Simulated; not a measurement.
**TiO (singlet): from Hartree-Fock to the top rungs at distance Ti1–O2 = 1.411 Å, def2-SVP**

How much of the correlation energy of TiO (singlet) does each wave-function method recover here?

Computed with an electronic-structure code, Gaussian basis. Level: def2-SVP, core rule «outside noble gas», up to 10 orbitals frozen.

Plan: UHF; CCSD(T) on RHF; CCSD(T) on UHF; CISD; CCSDT(Q) on RHF; CCSDT(Q) on UHF; CCSDTQ on RHF; CASSCF and MRCISD+Q, 2 electrons in 2 orbitals; CASSCF and NEVPT2, 2 electrons in 2 orbitals.

22 further runs of the same task are left out: 20 for a known fault of the program, 2 that didn't finish. Runs told in other sessions of the task aren't counted.

## (1) The geometry

The geometry derives from a PBE0/def2-TZVP stationary point (not a proven minimum). One bond is set to the value named and the two fragments are kept rigid.

2 atoms, charge 0, spin multiplicity 1.

Atoms are counted from 1 here; the program's logs count them from 0.

Bond lengths: Ti1–O2 1.411 Å.

As a file:

```
Ti    0.00000    0.00000    0.00000
O     0.00000    0.00000    1.41100
```

In the tables R marks a restricted determinant and U an unrestricted one; 'pair' is the active space of 2 electrons in 2 orbitals; energies count from the table's Hartree-Fock row.

## (2) UHF

Contents of in.yaml:

```yaml
crystal:
  periodic: [false, false, false]
  atoms:
    - {symbol: Ti, position_ang: [0.000000, 0.000000, 0.000000]}
    - {symbol: O, position_ang: [0.000000, 0.000000, 1.411000]}
basis:
  gaussian: {orbitals: def2-SVP}
magnetization: {spin_polarized: true, initial_magnetization: 0}
hamiltonian: {xc: hf}
output: {orbitals: {seedname: orbitals}}
```

Started as:

```bash
dft run in.yaml --threads 1 --pin off --events-out ev --progress --plain --max-ram 2816MiB --backend cpu
```

What it wrote:

```text
Functional definition: HF
  name "HF"
  cite "Fock, Z. Phys. 61, 126 (1930) doi:10.1007/BF01340294"
  parent pbe
  exchange = exact_x
  correlation = 0
480 factors; integrals over basis functions are off by at most 8.8e-4 eV
mean field evaluation 1: about -25106.5683 eV, gradient 4.5e1 eV
mean field evaluation 2: about -25106.6156 eV, gradient 4.5e1 eV
mean field evaluation 4: about -25115.4704 eV, gradient 3.0e0 eV
mean field evaluation 8: about -25115.5706 eV, gradient 2.3e-1 eV
mean field evaluation 16: about -25115.6733 eV, gradient 1.2e0 eV
mean field evaluation 32: about -25117.1296 eV, gradient 6.8e-1 eV
mean field evaluation 64: about -25116.0291 eV, gradient 1.3e1 eV
mean field evaluation 96: about -25111.5781 eV, gradient 1.4e1 eV
mean field evaluation 128: about -25115.5704 eV, gradient 1.8e-1 eV
mean field evaluation 160: about -25116.9875 eV, gradient 2.8e0 eV
mean field evaluation 192: about -25115.4137 eV, gradient 3.0e0 eV
mean field -25117.15731649 eV, -923.0385063602 hartree, gradient 2.2e-5 eV, S^2 1.005023; 5 other end points of the search recorded, 0 dependent functions left out
reference -25117.15731649 eV, -923.0385063602 hartree; 15, 15 occupied and 30, 30 virtual orbitals, 480 factors
Total energy: -25117.15731649 eV, -923.0385063602 hartree
```

Run time: 1.4 s. Hardware: 1 thread of AMD EPYC 7R13, shared host.

From the report: ⟨S²⟩ of the determinant 1.005 (pure singlet: 0.00). The determinant of HF (⟨S²⟩ 1.01) is far from a pure spin state, so its energy mixes those of several spin states; that is harmless only where they are near-degenerate.

The unrestricted solution breaks the spin symmetry, so the restricted determinant is unstable here.

## (3) CCSD(T) on RHF

Contents of in.yaml:

```yaml
crystal:
  periodic: [false, false, false]
  atoms:
    - {symbol: Ti, position_ang: [0.000000, 0.000000, 0.000000]}
    - {symbol: O, position_ang: [0.000000, 0.000000, 1.411000]}
basis:
  gaussian: {orbitals: def2-SVP}
magnetization: {spin_polarized: false}
correlation: {method: ccsd_t, electrons: outside_noble_gas}
output: {forces: true}
```

Same command.

What it wrote:

```text
Functional definition: HF
  name "HF"
  cite "Fock, Z. Phys. 61, 126 (1930) doi:10.1007/BF01340294"
  parent pbe
  exchange = exact_x
  correlation = 0
480 factors; integrals over basis functions are off by at most 8.8e-4 eV
mean field evaluation 1: about -25106.5954 eV, gradient 6.3e1 eV
mean field evaluation 2: about -25106.6013 eV, gradient 6.3e1 eV
mean field evaluation 4: about -25115.4843 eV, gradient 4.3e0 eV
mean field evaluation 8: about -25115.5705 eV, gradient 3.2e-1 eV
mean field evaluation 16: about -25106.5954 eV, gradient 6.3e1 eV
mean field evaluation 32: about -25115.5540 eV, gradient 5.5e-1 eV
mean field evaluation 64: about -25115.4919 eV, gradient 3.3e0 eV
mean field evaluation 96: about -25108.9134 eV, gradient 5.4e1 eV
mean field evaluation 128: about -25111.5268 eV, gradient 3.2e-1 eV
mean field evaluation 160: about -25115.5719 eV, gradient 8.1e-3 eV
mean field evaluation 192: about -25108.3682 eV, gradient 2.2e-3 eV
mean field -25115.57189963 eV, -922.9802433655 hartree, gradient 1.8e-6 eV, S^2 0.000000; 6 other end points of the search recorded, 0 dependent functions left out; unrestricted orbitals would lower it
mean field evaluation 224: about -25115.5700 eV, gradient 7.1e0 eV
mean field evaluation 256: about -25115.5719 eV, gradient 2.3e-3 eV
mean field evaluation 288: about -25115.9630 eV, gradient 5.1e-2 eV
mean field evaluation 320: about -25115.5641 eV, gradient 7.3e-1 eV
mean field evaluation 352: about -25117.1422 eV, gradient 7.8e-1 eV
mean field evaluation 384: about -25109.8398 eV, gradient 1.8e1 eV
mean field evaluation 416: about -25115.5719 eV, gradient 7.6e-4 eV
determinant -25115.57189963 eV, -922.9802433655 hartree, with singles and doubles -25123.97684321 eV, -923.2891193449 hartree
determinant -25113.75335516 eV, -922.9134130886 hartree, with singles and doubles -25121.32199205 eV, -923.1915553642 hartree
unrestricted determinant -25117.15731649 eV, -923.0385063601 hartree, S^2 1.0050
10 core orbitals not correlated: weight in the atoms' cores, before any rotation towards them, 0.947 or more for the frozen orbitals, at most 0.042 for the correlated occupied ones
reference -25115.57189963 eV, -922.9802433655 hartree; 5, 5 occupied and 30, 30 virtual orbitals, 480 factors
second order -8.78884604 eV of doubles, -0.00000000 eV of singles
cycle   1  -8.40144727 eV  change    3.5e-3 eV  update   1.2e-3
cycle   2  -8.40386332 eV  change   -2.4e-3 eV  update   7.0e-4
cycle   3  -8.40289763 eV  change    9.7e-4 eV  update   4.3e-4
cycle   4  -8.40306233 eV  change   -1.6e-4 eV  update   1.3e-4
cycle   5  -8.40318645 eV  change   -1.2e-4 eV  update   7.2e-5
cycle   6  -8.40324194 eV  change   -5.5e-5 eV  update   2.2e-5
cycle   7  -8.40323590 eV  change    6.0e-6 eV  update   1.2e-5
cycle   8  -8.40322456 eV  change    1.1e-5 eV  update   5.1e-6
cycle   9  -8.40322151 eV  change    3.0e-6 eV  update   1.4e-6
cycle  10  -8.40322072 eV  change    7.9e-7 eV  update   3.9e-7
perturbative correction -0.56039313 eV, -0.0205940676 hartree
the calculation of the forces begins
Total energy: -25124.53551348 eV, -923.3096500986 hartree
Atom 0 at     0.000000     0.000000     0.000000 Å, force     0.000000     0.000000   -15.712092 eV/Å
Atom 1 at     0.000000     0.000000     1.411000 Å, force    -0.000000     0.000000    15.712093 eV/Å
Dipole moment:     0.000000    -0.000000    -0.059350 e Å
```

It took 3.5 s on 1 thread of AMD EPYC 7R13, shared host.

From the report: correlation -8.9636 eV; T1 0.035; largest double amplitude 0.15.

## (4) CCSD(T) on UHF

in.yaml, as its differences from that of step 3:

```diff
@@ -7,3 +7,3 @@
   gaussian: {orbitals: def2-SVP}
-magnetization: {spin_polarized: false}
+magnetization: {spin_polarized: true, initial_magnetization: 0}
 correlation: {method: ccsd_t, electrons: outside_noble_gas}
```

Same command.

What it wrote:

```text
Functional definition: HF
  name "HF"
  cite "Fock, Z. Phys. 61, 126 (1930) doi:10.1007/BF01340294"
  parent pbe
  exchange = exact_x
  correlation = 0
480 factors; integrals over basis functions are off by at most 8.8e-4 eV
mean field evaluation 1: about -25106.5683 eV, gradient 4.5e1 eV
mean field evaluation 2: about -25106.6156 eV, gradient 4.5e1 eV
mean field evaluation 4: about -25115.4704 eV, gradient 3.0e0 eV
mean field evaluation 8: about -25115.5706 eV, gradient 2.3e-1 eV
mean field evaluation 16: about -25115.5719 eV, gradient 1.7e-6 eV
mean field evaluation 32: about -25115.9642 eV, gradient 6.5e-4 eV
mean field evaluation 64: about -25079.7789 eV, gradient 1.2e2 eV
mean field evaluation 96: about -25115.5717 eV, gradient 9.7e-2 eV
mean field evaluation 128: about -25113.4720 eV, gradient 1.3e1 eV
mean field evaluation 160: about -25106.0464 eV, gradient 3.5e1 eV
mean field evaluation 192: about -25112.3708 eV, gradient 1.8e1 eV
mean field evaluation 224: about -25117.1573 eV, gradient 2.7e-6 eV
mean field evaluation 256: about -25117.1567 eV, gradient 1.3e-1 eV
mean field evaluation 288: about -25117.1278 eV, gradient 1.1e0 eV
mean field evaluation 320: about -25109.8893 eV, gradient 1.3e1 eV
mean field evaluation 352: about -25117.1543 eV, gradient 4.0e-1 eV
mean field evaluation 384: about -25111.2974 eV, gradient 6.6e0 eV
mean field evaluation 416: about -25117.1573 eV, gradient 1.5e-2 eV
mean field evaluation 448: about -25112.7917 eV, gradient 2.2e0 eV
mean field evaluation 480: about -25117.1573 eV, gradient 7.1e-3 eV
mean field evaluation 512: about -25115.5719 eV, gradient 5.2e-3 eV
mean field evaluation 544: about -25109.6827 eV, gradient 9.6e0 eV
mean field evaluation 576: about -25114.4276 eV, gradient 1.5e0 eV
mean field evaluation 608: about -25114.4387 eV, gradient 1.2e0 eV
mean field evaluation 640: about -25114.2120 eV, gradient 7.2e-3 eV
mean field evaluation 672: about -25114.1366 eV, gradient 2.8e-2 eV
mean field evaluation 704: about -25114.2069 eV, gradient 1.6e-1 eV
mean field evaluation 736: about -25113.5633 eV, gradient 3.2e0 eV
mean field evaluation 768: about -25110.1158 eV, gradient 1.6e1 eV
mean field evaluation 800: about -25112.1968 eV, gradient 8.8e-1 eV
mean field evaluation 832: about -25117.1240 eV, gradient 6.0e-1 eV
mean field evaluation 864: about -25111.8032 eV, gradient 4.3e-4 eV
mean field evaluation 896: about -25111.8053 eV, gradient 6.3e-2 eV
mean field evaluation 928: about -25111.8063 eV, gradient 4.3e-3 eV
mean field evaluation 960: about -25111.4482 eV, gradient 2.9e0 eV
mean field evaluation 992: about -25111.1183 eV, gradient 7.2e-3 eV
mean field evaluation 1024: about -25111.1183 eV, gradient 3.2e-3 eV
mean field evaluation 1056: about -25111.6053 eV, gradient 1.0e0 eV
mean field evaluation 1088: about -25111.6191 eV, gradient 8.1e-1 eV
mean field evaluation 1120: about -25106.4934 eV, gradient 3.0e1 eV
mean field evaluation 1152: about -25112.2369 eV, gradient 2.0e-2 eV
mean field evaluation 1184: about -25117.1093 eV, gradient 1.3e0 eV
mean field evaluation 1216: about -25114.2095 eV, gradient 1.1e-1 eV
mean field evaluation 1248: about -25111.4465 eV, gradient 1.3e-1 eV
mean field evaluation 1280: about -25114.8810 eV, gradient 6.2e-4 eV
mean field -25117.15731649 eV, -923.0385063602 hartree, gradient 9.7e-6 eV, S^2 1.005023; 17 other end points of the search recorded, 0 dependent functions left out
determinant -25117.15731649 eV, -923.0385063602 hartree, with singles and doubles -25124.48911878 eV, -923.3079451248 hartree
determinant -25115.57189963 eV, -922.9802433655 hartree, with singles and doubles -25123.97637972 eV, -923.2891023119 hartree
determinant -25114.88103023 eV, -922.9548543833 hartree, with singles and doubles -25122.42950381 eV, -923.2322556705 hartree
determinant -25114.45536430 eV, -922.9392114488 hartree, with singles and doubles -25121.81510560 eV, -923.2096769529 hartree
determinant -25114.21197981 eV, -922.9302672338 hartree, with singles and doubles -25121.69058914 eV, -923.2051010575 hartree
determinant -25114.13668530 eV, -922.9275002115 hartree, with singles and doubles -25121.57828869 eV, -923.2009740921 hartree
determinant -25113.75335515 eV, -922.9134130883 hartree, with singles and doubles -25121.32172001 eV, -923.1915453668 hartree
determinant -25117.15731649 eV, -923.0385063602 hartree, with singles and doubles -25124.51954198 eV, -923.3090631566 hartree
determinant -25115.57189963 eV, -922.9802433655 hartree, with singles and doubles -25123.97512556 eV, -923.2890562222 hartree
10 core orbitals not correlated: weight in the atoms' cores, before any rotation towards them, 0.933 or more for the frozen orbitals, at most 0.055 for the correlated occupied ones
reference -25117.15731649 eV, -923.0385063602 hartree; 5, 5 occupied and 30, 30 virtual orbitals, 480 factors
second order -7.60399681 eV of doubles, -0.00000000 eV of singles
cycle   1  -7.36223137 eV  change   -5.9e-6 eV  update   3.3e-6
cycle   2  -7.36222577 eV  change    5.6e-6 eV  update   2.2e-6
cycle   3  -7.36222706 eV  change   -1.3e-6 eV  update   1.6e-6
cycle   4  -7.36222689 eV  change    1.7e-7 eV  update   4.8e-7
perturbative correction -0.43214379 eV, -0.0158809912 hartree
WARN: the results are in doubt because among natural orbitals the method converges to other amplitudes
the calculation of the forces begins
Total energy: -25124.95168717 eV, -923.3249441995 hartree
Atom 0 at     0.000000     0.000000     0.000000 Å, force    -0.000000    -0.000000   -17.564780 eV/Å
Atom 1 at     0.000000     0.000000     1.411000 Å, force    -0.000000     0.000000    17.564780 eV/Å
Dipole moment:    -0.000000    -0.000000    -0.371427 e Å
In doubt: among natural orbitals the method converges to other amplitudes
```

Wall time 11 s (1 thread of AMD EPYC 7R13, shared host).

From the report: ⟨S²⟩ of the determinant 1.005 (pure singlet: 0.00); correlation -7.7944 eV; T1 0.033; largest double amplitude 0.19. The determinant of CCSD(T) (⟨S²⟩ 1.01) is far from a pure spin state, so its energy mixes those of several spin states; high orders of coupled cluster remove much of that, low ones don't. Mind the lines of doubt at the end of the log.

## (5) CISD

Contents of in.yaml:

```yaml
crystal:
  periodic: [false, false, false]
  atoms:
    - {symbol: Ti, position_ang: [0.000000, 0.000000, 0.000000]}
    - {symbol: O, position_ang: [0.000000, 0.000000, 1.411000]}
basis:
  gaussian: {orbitals: def2-SVP}
correlation: {active_space: {ras: {orbitals: [5, 0, 30], electrons: 10, max_holes: 2, max_particles: 2}, fixed_orbitals: true}}
```

Launched as before.

What it wrote:

```text
Functional definition: HF
  name "HF"
  cite "Fock, Z. Phys. 61, 126 (1930) doi:10.1007/BF01340294"
  parent pbe
  exchange = exact_x
  correlation = 0
480 factors; integrals over basis functions are off by at most 8.8e-4 eV
mean field evaluation 1: about -25106.5954 eV, gradient 6.3e1 eV
mean field evaluation 2: about -25106.6013 eV, gradient 6.3e1 eV
mean field evaluation 4: about -25115.4843 eV, gradient 4.3e0 eV
mean field evaluation 8: about -25115.5705 eV, gradient 3.2e-1 eV
mean field evaluation 16: about -25110.9528 eV, gradient 3.5e1 eV
mean field evaluation 32: about -25113.9284 eV, gradient 2.1e1 eV
mean field evaluation 64: about -25113.7534 eV, gradient 3.2e-3 eV
mean field -25115.57189963 eV, -922.9802433655 hartree, gradient 1.8e-6 eV, S^2 0.000000; 6 other end points of the search recorded, 0 dependent functions left out
reference -25115.57189963 eV, -922.9802433655 hartree; 15, 15 occupied and 30, 30 virtual orbitals, 480 factors
state -25123.19608696 eV, -923.2604270820 hartree
Total energy: -25123.19608696 eV, -923.2604270820 hartree
```

Wall time 1.3 s (1 thread of AMD EPYC 7R13, shared host).

From the report: 8,237 determinants.

## (6) CCSDT(Q) on RHF

Contents of in.yaml:

```yaml
crystal:
  periodic: [false, false, false]
  atoms:
    - {symbol: Ti, position_ang: [0.000000, 0.000000, 0.000000]}
    - {symbol: O, position_ang: [0.000000, 0.000000, 1.411000]}
basis:
  gaussian: {orbitals: def2-SVP}
magnetization: {spin_polarized: false}
correlation: {method: ccsdt_q, electrons: outside_noble_gas}
```

Launched as before.

What it wrote:

```text
Functional definition: HF
  name "HF"
  cite "Fock, Z. Phys. 61, 126 (1930) doi:10.1007/BF01340294"
  parent pbe
  exchange = exact_x
  correlation = 0
827 factors; integrals over basis functions are off by at most 2.1e-7 eV
mean field evaluation 1: about -25106.5932 eV, gradient 6.3e1 eV
mean field evaluation 2: about -25106.6002 eV, gradient 6.3e1 eV
mean field evaluation 4: about -25115.4846 eV, gradient 4.3e0 eV
mean field evaluation 8: about -25115.5707 eV, gradient 3.1e-1 eV
mean field evaluation 16: about -25115.4756 eV, gradient 4.3e0 eV
mean field evaluation 32: about -25115.5720 eV, gradient 2.8e-2 eV
mean field evaluation 64: about -25115.5536 eV, gradient 5.4e-1 eV
mean field evaluation 96: about -25113.7381 eV, gradient 1.5e0 eV
mean field evaluation 128: about -25111.5281 eV, gradient 7.3e-2 eV
mean field evaluation 160: about -25115.5720 eV, gradient 8.0e-3 eV
mean field evaluation 192: about -25108.3683 eV, gradient 6.8e-4 eV
mean field -25115.57203604 eV, -922.9802483783 hartree, gradient 7.2e-6 eV, S^2 0.000000; 6 other end points of the search recorded, 0 dependent functions left out; unrestricted orbitals would lower it
mean field evaluation 224: about -25116.2818 eV, gradient 2.2e0 eV
mean field evaluation 256: about -25115.5720 eV, gradient 2.6e-6 eV
mean field evaluation 288: about -25115.5764 eV, gradient 1.6e0 eV
mean field evaluation 320: about -25113.6138 eV, gradient 1.6e1 eV
mean field evaluation 352: about -25110.0037 eV, gradient 1.4e1 eV
mean field evaluation 384: about -25111.5381 eV, gradient 1.5e0 eV
determinant -25115.57203604 eV, -922.9802483783 hartree, with singles and doubles -25123.97709714 eV, -923.2891286765 hartree
determinant -25113.75347525 eV, -922.9134175019 hartree, with singles and doubles -25121.32212363 eV, -923.1915601999 hartree
unrestricted determinant -25117.15745011 eV, -923.0385112706 hartree, S^2 1.0050
10 core orbitals not correlated: weight in the atoms' cores, before any rotation towards them, 0.947 or more for the frozen orbitals, at most 0.042 for the correlated occupied ones
reference -25115.57203604 eV, -922.9802483783 hartree; 5, 5 occupied and 30, 30 virtual orbitals, 827 factors
second order -8.78896090 eV of doubles, -0.00000000 eV of singles
cycle   1  -7.53981885 eV  change     1.2e0 eV  update   2.1e-1
cycle   2  -8.51177441 eV  change   -9.7e-1 eV  update   2.1e-1
cycle   3  -8.99438712 eV  change   -4.8e-1 eV  update   4.4e-2
cycle   4  -8.97911963 eV  change    1.5e-2 eV  update   2.0e-2
cycle   5  -8.95832544 eV  change    2.1e-2 eV  update   8.1e-3
cycle   6  -8.95744785 eV  change    8.8e-4 eV  update   4.7e-3
cycle   7  -8.96821946 eV  change   -1.1e-2 eV  update   2.1e-3
cycle   8  -8.96768742 eV  change    5.3e-4 eV  update   1.2e-3
cycle   9  -8.96545342 eV  change    2.2e-3 eV  update   6.2e-4
cycle  10  -8.96667796 eV  change   -1.2e-3 eV  update   4.2e-4
cycle  11  -8.96572056 eV  change    9.6e-4 eV  update   2.7e-4
cycle  12  -8.96581808 eV  change   -9.8e-5 eV  update   1.8e-4
cycle  13  -8.96606810 eV  change   -2.5e-4 eV  update   8.9e-5
cycle  14  -8.96611899 eV  change   -5.1e-5 eV  update   3.9e-5
cycle  15  -8.96609799 eV  change    2.1e-5 eV  update   2.1e-5
cycle  16  -8.96610753 eV  change   -9.5e-6 eV  update   8.2e-6
cycle  17  -8.96610063 eV  change    6.9e-6 eV  update   4.7e-6
cycle  18  -8.96610099 eV  change   -3.6e-7 eV  update   2.3e-6
cycle  19  -8.96610326 eV  change   -2.3e-6 eV  update   1.1e-6
cycle  20  -8.96610258 eV  change    6.8e-7 eV  update   6.1e-7
perturbative correction -0.02962157 eV, -0.0010885727 hartree
Total energy: -25124.56776020 eV, -923.3108351436 hartree
```

It took 6 s on 1 thread of AMD EPYC 7R13, shared host.

From the report: correlation -8.9957 eV; T1 0.034; largest double amplitude 0.16.

[end of part 1 of 2]
